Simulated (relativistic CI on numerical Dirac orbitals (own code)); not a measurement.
# Ra III (Ra²⁺): levels and lines

The task is the spectrum of Ra²⁺: levels, purity of their labels, lifetimes and lines; runs with one setting changed show what the result hangs on.

Method: Dirac-Coulomb-Breit CI, KLI orbitals optimised for each configuration, model QED (radiative potential, 1s self-energy scaled to tabulated hydrogen-like ionisation energies), valence Slater integrals scaled by 0.85, P86 correlation energy added to each configuration. Code: relativistic CI on numerical Dirac orbitals (own code) version 4.

## 1. The system

```
ion                       : Ra²⁺ (Ra III)
nuclear charge            : 88
electrons                 : 86
isotope                   : A = 226
first configuration typed : [Xe] 4f14 5d10 6s2 6p6
```

The outer shells:

first configuration typed
```
[Xe] core
4f [↑↓][↑↓][↑↓][↑↓][↑↓][↑↓][↑↓]
5d [↑↓][↑↓][↑↓][↑↓][↑↓]
6s [↑↓]
6p [↑↓][↑↓][↑↓]
```

## 2. CI with the chosen configurations

The run's settings:

```ini
atom Ra  Z=88  charge=2  electrons=86
nucleus A=226  rms_radius_fm=5.7211
hamiltonian dirac-coulomb  breit=on  qed=on  c_scale=1
orbitals kli  potential=per-configuration
slater_scale 0.85
correlation p86
mixing on
configurations
  [Xe] 4f14 5d10 6s2 6p6
  [Xe] 4f14 5d10 6s2 6p5 6d
  [Xe] 4f14 5d10 6s2 6p5 6f
  [Xe] 4f14 5d10 6s2 6p5 7s
  [Xe] 4f14 5d10 6s2 6p5 7p
  [Xe] 4f14 5d10 5f 6s2 6p5
  [Xe] 4f14 5d10 6s 6p6 6d
  [Xe] 4f14 5d10 6s2 6p5 8s
  [Xe] 4f14 5d10 6s2 6p5 7d
  [Xe] 4f14 5d10 6s2 6p5 8p
  [Xe] 4f14 5d10 6s2 6p5 8d
  [Xe] 4f14 5d10 5g 6s2 6p5
  [Xe] 4f14 5d10 6s2 6p5 7f
end
```

Run with:

```console
$ python run_levels.py task.json out
```

task.json lists these runs, among others, and the program works through them in turn.

Results of the run (chosen fields of its result record, rounded):

```text
{
  "status": "converged",
  "levels [i, E_cm, J2, conf, term, w_term, jj, w_jj, g, tau_s, breit_cm, qed_cm]": [
    [0, 0, 0, "6s2 6p6", "1S", 0.9998, "closed", 0.9998, "-", "-", 0, 0],
    [1, 120017.74, 0, "6s2 6p5 6d", "3P*", 0.9938, "6p3/2^3 6d3/2", 0.9938, "-", "-", -102.7, -32.88],
    [2, 121792.61, 2, "6s2 6p5 6d", "3P*", 0.7659, "6p3/2^3 6d3/2", 0.6689, 1.364, 5.693e-08, -119.9, -11.08],
    [3, 123324.33, 4, "6s2 6p5 7s", "3P*", 0.5924, "6p3/2^3 7s", 0.5924, 1.447, 0.6859, -102.2, 66.17],
    [4, 126872.5, 8, "6s2 6p5 6d", "3F*", 0.9995, "6p3/2^3 6d5/2", 0.9995, 1.25, "-", -186.3, -25.46],
    [5, 128024.53, 6, "6s2 6p5 6d", "3F*", 0.6173, "6p3/2^3 6d3/2", 0.9774, 1.089, 7.719, -124.8, -33.69],
    [6, 129479.52, 2, "6s2 6p5 7s", "1P*", 0.5604, "6p3/2^3 7s", 0.8531, 1.166, 6.935e-10, -67, 99.03],
    [7, 129954.09, 4, "6s2 6p5 6d", "3D*", 0.3658, "6p3/2^3 6d3/2", 0.5301, 1.314, 0.4089, -111.3, 17.38],
    [8, 131270.44, 4, "6s2 6p5 6d", "1D*", 0.5428, "6p3/2^3 6d5/2", 0.5379, 1.037, 0.7103, -157.6, -16.38],
    [9, 134189.47, 6, "6s2 6p5 6d", "3D*", 0.6331, "6p3/2^3 6d5/2", 0.9809, 1.212, "-", -197.6, -26.13],
    [10, 147054.14, 2, "6s2 6p5 6d", "3D*", 0.517, "6p3/2^3 6d5/2", 0.6926, 0.7782, 6.568e-11, -260.9, -24.93],
    [11, 153331.77, 2, "6s2 6p5 7p", "3S", 0.5219, "6p3/2^3 7p1/2", 0.9064, 1.7, 1.905e-09, 19.22, 13.12],
    [12, 154478.27, 4, "6s2 6p5 7p", "3D", 0.5063, "6p3/2^3 7p1/2", 0.9848, 1.147, 2.412e-09, 17.98, 11.45],
    [13, 157254.26, 2, "6s2 6p5 5f", "3D", 0.9821, "6p3/2^3 5f5/2", 0.9821, 0.5058, 4.665e-09, -496.2, -97.9],
    [14, 160379.59, 4, "6s2 6p5 5f", "3D", 0.8297, "6p3/2^3 5f5/2", 0.5978, 1.1, 4.546e-09, -538, -93.01],
    [15, 160534.28, 6, "6s2 6p5 7p", "3D", 0.9981, "6p3/2^3 7p3/2", 0.9981, 1.334, 1.297e-09, -60.23, 16.25],
    [16, 161143.77, 2, "6s2 6p5 7p", "1P", 0.6189, "6p3/2^3 7p3/2", 0.9103, 1.152, 1.469e-09, -56.19, 15.8],
    [17, 162558.6, 10, "6s2 6p5 5f", "3G", 0.9924, "6p3/2^3 5f7/2", 0.9924, 1.2, 3.681e-09, -601.9, -86.47],
    [18, 162846.24, 4, "6s2 6p5 7p", "3P", 0.6943, "6p3/2^3 7p3/2", 0.9844, 1.348, 1.534e-09, -69.93, 14.46],
    [19, 164170.94, 8, "6s2 6p5 5f", "3G", 0.6138, "6p3/2^3 5f5/2", 0.9742, 1.044, 3.568e-09, -521.3, -92.53],
    [20, 164511.41, 6, "6s2 6p5 5f", "3D", 0.573, "6p3/2^3 5f7/2", 0.8484, 1.215, 3.671e-09, -602.3, -89.47],
    [21, 166378.13, 0, "6s2 6p5 7p", "1S", 0.6047, "6p3/2^3 7p3/2", 0.9852, "-", 1.831e-09, -97.38, 11.83],
    [22, 167998.6, 6, "6s2 6p5 5f", "1F", 0.4038, "6p3/2^3 5f5/2", 0.8533, 0.94, 3.027e-09, -536.6, -90.9],
    [23, 169990.03, 8, "6s2 6p5 5f", "3F", 0.6278, "6p3/2^3 5f7/2", 0.964, 1.163, 3.01e-09, -609.2, -85.1],
    [24, 174764.7, 4, "6s2 6p5 5f", "1D", 0.4933, "6p3/2^3 5f7/2", 0.5746, 0.8576, 3.627e-09, -584.2, -84.41],
    "... 68 more rows left out ..."
  ],
  "lines, the strongest and those to the lowest levels [upper, lower, type, S_au, A_per_s, branching]": [
    [3, 0, "M2", 0.002235, 1.428, 0.9796],
    [6, 0, "E1", 0.9835, 1.442e+09, 1],
    [7, 2, "M1", 0.7271, 2.132, 0.872],
    [8, 0, "M2", 0.001057, 0.9228, 0.6555],
    [10, 0, "E1", 7.089, 1.522e+10, 1],
    [30, 0, "E1", 2.919, 1.246e+10, 0.9942],
    [32, 0, "E1", 0.3076, 1.454e+09, 0.7174],
    [35, 12, "E1", 33.43, 6.054e+08, 0.776],
    [36, 15, "E1", 68.9, 6.007e+08, 0.8616],
    [39, 18, "E1", 42.24, 4.434e+08, 0.6789],
    [43, 0, "E1", 4.851, 2.787e+10, 0.9819],
    [49, 5, "E1", 4.627, 4.817e+08, 0.791],
    [51, 4, "E1", 6.206, 5.55e+08, 0.9071],
    [54, 9, "E1", 4.648, 4.061e+08, 0.8071],
    [70, 13, "E1", 6.171, 6.794e+08, 0.5983],
    [71, 14, "E1", 6.863, 4.659e+08, 0.4323],
    [72, 17, "E1", 26.61, 8.778e+08, 0.7915],
    [72, 51, "E1", 318.9, 2.312e+08, 0.2084],
    [73, 19, "E1", 21.04, 7.565e+08, 0.706],
    [74, 20, "E1", 16.74, 7.334e+08, 0.6729],
    [75, 24, "E1", 15.64, 4.921e+08, 0.4797],
    [76, 23, "E1", 27.85, 7.473e+08, 0.7035],
    [77, 22, "E1", 20.15, 7.391e+08, 0.7036],
    [78, 0, "E1", 1.718, 1.289e+10, 0.9702],
    [80, 5, "E1", 2.832, 5.715e+08, 0.7558],
    [81, 4, "E1", 3.708, 6.356e+08, 0.9],
    [91, 58, "E1", 50.49, 5.583e+08, 0.8251],
    [92, 0, "E1", 1.451, 1.486e+10, 0.9516]
  ],
  "n_levels_all": 117,
  "total_energy [Ha]": -24979.289785,
  "configurations [conf, odd, states, E_av_cm, breit_Ha, qed_Ha, corr_Ha]": [
    ["6s2 6p6", 0, 1, 36.3266, 31.93, 22.27, -6.139],
    ["6s2 6p5 6d", 1, 60, 147012, 31.93, 22.27, -6.125],
    ["6s2 6p5 6f", 0, 84, 222169, 31.93, 22.27, -6.107],
    ["6s2 6p5 7s", 1, 12, 143858, 31.93, 22.27, -6.116],
    ["6s2 6p5 7p", 0, 36, 176007, 31.93, 22.27, -6.112],
    ["6s2 6p5 5f", 0, 84, 182562, 31.93, 22.27, -6.133],
    ["6s 6p6 6d", 0, 20, 318507, 31.93, 22.26, -6.122],
    ["6s2 6p5 8s", 1, 12, 207561, 31.93, 22.27, -6.107],
    ["6s2 6p5 7d", 1, 60, 211546, 31.93, 22.27, -6.108],
    ["6s2 6p5 8p", 0, 36, 220508, 31.93, 22.27, -6.104],
    ["6s2 6p5 8d", 1, 60, 236466, 31.93, 22.27, -6.103],
    ["6s2 6p5 5g", 1, 108, 239131, 31.93, 22.27, -6.092],
    ["6s2 6p5 7f", 0, 84, 241396, 31.93, 22.27, -6.101]
  ],
  "radial 6s2 6p5 6d [Ha, bohr]": {"<r^-3>(6p)": 59.631, "<r^1>(6p)": 2.0408, "<r^2>(6p)": 4.6887, "<r^4>(6p)": 32.931, "zeta(6p)": 0.14819, "<r^-3>(6d)": 3.6985, "<r^1>(6d)": 3.1378, "<r^2>(6d)": 11.204, "<r^4>(6d)": 197.78, "F2(6p,6d)": 0.15545, "G1(6p,6d)": 0.16092, "G3(6p,6d)": 0.10158, "zeta(6d)": 0.0038916},
  "ionisation_energy [eV]": 32.4584
}
```

It took 2.9 s on 1 thread of Arm Neoverse N1, shared host.

The same levels in spectroscopic notation (° marks odd parity):

| level | energy (cm⁻¹) | LS purity (%) | jj purity (%) | radiative lifetime (s) |
| --- | --- | --- | --- | --- |
| 6p6 1S0 | 0.0 | 100 | 100 | - |
| 6p5 6d 3P°0 | 120018 | 99 | 99 | - |
| 6p5 6d 3P°1 | 121793 | 77 | 67 | 5.7e-08 |
| 6p5 7s 3P°2 | 123324 | 59 | 59 | 0.69 |
| 6p5 6d 3F°4 | 126873 | 100 | 100 | - |
| 6p5 6d [6p3/2^3 6d3/2] J=3° | 128025 | 62 | 98 | 7.7 |
| 6p5 7s [6p3/2^3 7s] J=1° | 129480 | 56 | 85 | 6.9e-10 |
| 6p5 6d 3D°2 + 6p5 7s 3P° | 129954 | 37 | 53 | 0.41 |
| 6p5 6d 1D°2 | 131270 | 54 | 54 | 0.71 |
| 6p5 6d [6p3/2^3 6d5/2] J=3° | 134189 | 63 | 98 | - |
| 6p5 6d 3D°1 | 147054 | 52 | 69 | 6.6e-11 |
| 6p5 7p [6p3/2^3 7p1/2] J=1 | 153332 | 52 | 91 | 1.9e-09 |
| 6p5 7p [6p3/2^3 7p1/2] J=2 | 154478 | 51 | 98 | 2.4e-09 |
| 6p5 5f 3D1 | 157254 | 98 | 98 | 4.7e-09 |

Where the configurations lie:

| configuration | levels among the lowest 60 | parity | lowest (cm⁻¹) | highest (cm⁻¹) |
| --- | --- | --- | --- | --- |
| 6p6 | 1 | even | 0.0 | 0.0 |
| 6p5 6d | 12 | odd | 120018 | 184869 |
| 6p5 7s | 4 | odd | 123324 | 177261 |
| 6p5 7p | 10 | even | 153332 | 211656 |
| 6p5 5f | 9 | even | 157254 | 211932 |
| 6p5 8s | 2 | odd | 190615 | 191274 |
| 6p5 7d | 8 | odd | 192505 | 204146 |
| 6p5 8p | 6 | even | 201269 | 205257 |
| 6p5 6f | 8 | even | 204430 | 207422 |

Strongest E1 lines among the lowest 93 of 117 levels, by gA:

| upper | lower | wavelength (nm) | A (1/s) |
| --- | --- | --- | --- |
| 6p5 7d [6p3/2^3 7d5/2] J=1° | 6p6 1S0 | 48.98 | 2.79e+10 |
| 6p5 6d 3D°1 | 6p6 1S0 | 68.00 | 1.52e+10 |
| 6p5 7d [6p1/2 6p3/2^4 7d3/2] J=1° | 6p6 1S0 | 40.40 | 1.49e+10 |
| 6p5 8d [6p3/2^3 8d5/2] J=1° | 6p6 1S0 | 44.82 | 1.29e+10 |
| 6p5 6d [6p1/2 6p3/2^4 6d3/2] J=1° | 6p6 1S0 | 54.09 | 1.25e+10 |
| 6p5 5g 3H°6 | 6p5 5f 3G5 | 167.8 | 8.78e+08 |
| 6p5 5g [6p3/2^3 5g7/2] J=5° | 6p5 5f [6p3/2^3 5f5/2] J=4 | 172.4 | 7.57e+08 |
| 6p5 5g [6p3/2^3 5g9/2] J=5° | 6p5 5f [6p3/2^3 5f7/2] J=4 | 190.0 | 7.47e+08 |
| 6p5 7f 3G5 | 6p5 6d 3F°4 | 102.4 | 6.36e+08 |
| 6p5 5g [6p3/2^3 5g7/2] J=4° | 6p5 5f [6p3/2^3 5f5/2] J=3 | 183.1 | 7.39e+08 |

## 3. Slater integrals scaled by 0.75

The settings differ from step 2 so:

```diff
@@ -4,3 +4,3 @@
 orbitals kli  potential=per-configuration
-slater_scale 0.85
+slater_scale 0.75
 correlation p86
```

Result record:

```text
{
  "status": "converged",
  "levels [i, E_cm, J2, conf, term, w_term, w_jj]": [
    [0, 0, 0, "6s2 6p6", "1S", 0.9998, 0.9998],
    [1, 121120.07, 0, "6s2 6p5 6d", "3P*", 0.9947, 0.9947],
    [2, 122739.94, 2, "6s2 6p5 6d", "3P*", 0.7519, 0.6675],
    [3, 124007.43, 4, "6s2 6p5 7s", "3P*", 0.6306, 0.6306],
    [4, 127409.35, 8, "6s2 6p5 6d", "3F*", 0.9995, 0.9995],
    [5, 128194.23, 6, "6s2 6p5 6d", "3F*", 0.6092, 0.9802],
    [6, 129244.89, 2, "6s2 6p5 7s", "1P*", 0.5563, 0.8443],
    [7, 129851.37, 4, "6s2 6p5 6d", "3D*", 0.3908, 0.5686],
    [8, 131179.47, 4, "6s2 6p5 6d", "1D*", 0.5542, 0.5743],
    [9, 133857.66, 6, "6s2 6p5 6d", "3D*", 0.6379, 0.9828],
    [10, 145318, 2, "6s2 6p5 6d", "3D*", 0.4799, 0.717],
    [11, 153591.88, 2, "6s2 6p5 7p", "3S", 0.5006, 0.925],
    [12, 154558.87, 4, "6s2 6p5 7p", "3D", 0.5075, 0.9901],
    [13, 158453.55, 2, "6s2 6p5 5f", "3D", 0.9862, 0.9862],
    [14, 160665.78, 6, "6s2 6p5 7p", "3D", 0.9985, 0.9985],
    [15, 161138.58, 2, "6s2 6p5 7p", "1P", 0.6173, 0.9268],
    "... 77 more rows left out ..."
  ],
  "n_levels_all": 117,
  "total_energy [Ha]": -24979.289786,
  "configurations [conf, odd, states, E_av_cm, breit_Ha, qed_Ha, corr_Ha]": [
    ["6s2 6p6", 0, 1, 36.4644, 31.93, 22.27, -6.139],
    ["6s2 6p5 6d", 1, 60, 147012, 31.93, 22.27, -6.125],
    ["6s2 6p5 6f", 0, 84, 222169, 31.93, 22.27, -6.107],
    ["6s2 6p5 7s", 1, 12, 143858, 31.93, 22.27, -6.116],
    ["6s2 6p5 7p", 0, 36, 176007, 31.93, 22.27, -6.112],
    ["6s2 6p5 5f", 0, 84, 182562, 31.93, 22.27, -6.133],
    ["6s 6p6 6d", 0, 20, 318508, 31.93, 22.26, -6.122],
    ["6s2 6p5 8s", 1, 12, 207561, 31.93, 22.27, -6.107],
    ["6s2 6p5 7d", 1, 60, 211546, 31.93, 22.27, -6.108],
    ["6s2 6p5 8p", 0, 36, 220508, 31.93, 22.27, -6.104],
    ["6s2 6p5 8d", 1, 60, 236467, 31.93, 22.27, -6.103],
    ["6s2 6p5 5g", 1, 108, 239131, 31.93, 22.27, -6.092],
    ["6s2 6p5 7f", 0, 84, 241396, 31.93, 22.27, -6.101]
  ],
  "ionisation_energy [eV]": 32.4586
}
```

Wall time 2.9 s (1 thread of Arm Neoverse N1, shared host).

How the levels moved (cm⁻¹, from the main run's lowest level):

| level | main run | shift |
| --- | --- | --- |
| 6p5 6d 3P°0 | 120018 | +1102.3 |
| 6p5 6d 3P°1 | 121793 | +947.3 |
| 6p5 7s 3P°2 | 123324 | +683.1 |
| 6p5 6d 3F°4 | 126873 | +536.8 |
| 6p5 6d [6p3/2^3 6d3/2] J=3° | 128025 | +169.7 |
| 6p5 7s [6p3/2^3 7s] J=1° | 129480 | -234.6 |
| 6p5 6d 3D°2 + 6p5 7s 3P° | 129954 | -102.7 |
| 6p5 6d 1D°2 | 131270 | -91.0 |
| 6p5 6d [6p3/2^3 6d5/2] J=3° | 134189 | -331.8 |
| 6p5 6d 3D°1 | 147054 | -1736.1 |
| 6p5 7p [6p3/2^3 7p1/2] J=1 | 153332 | +260.1 |
| 6p5 7p [6p3/2^3 7p1/2] J=2 | 154478 | +80.6 |

(Continued in part 2 of 2.)
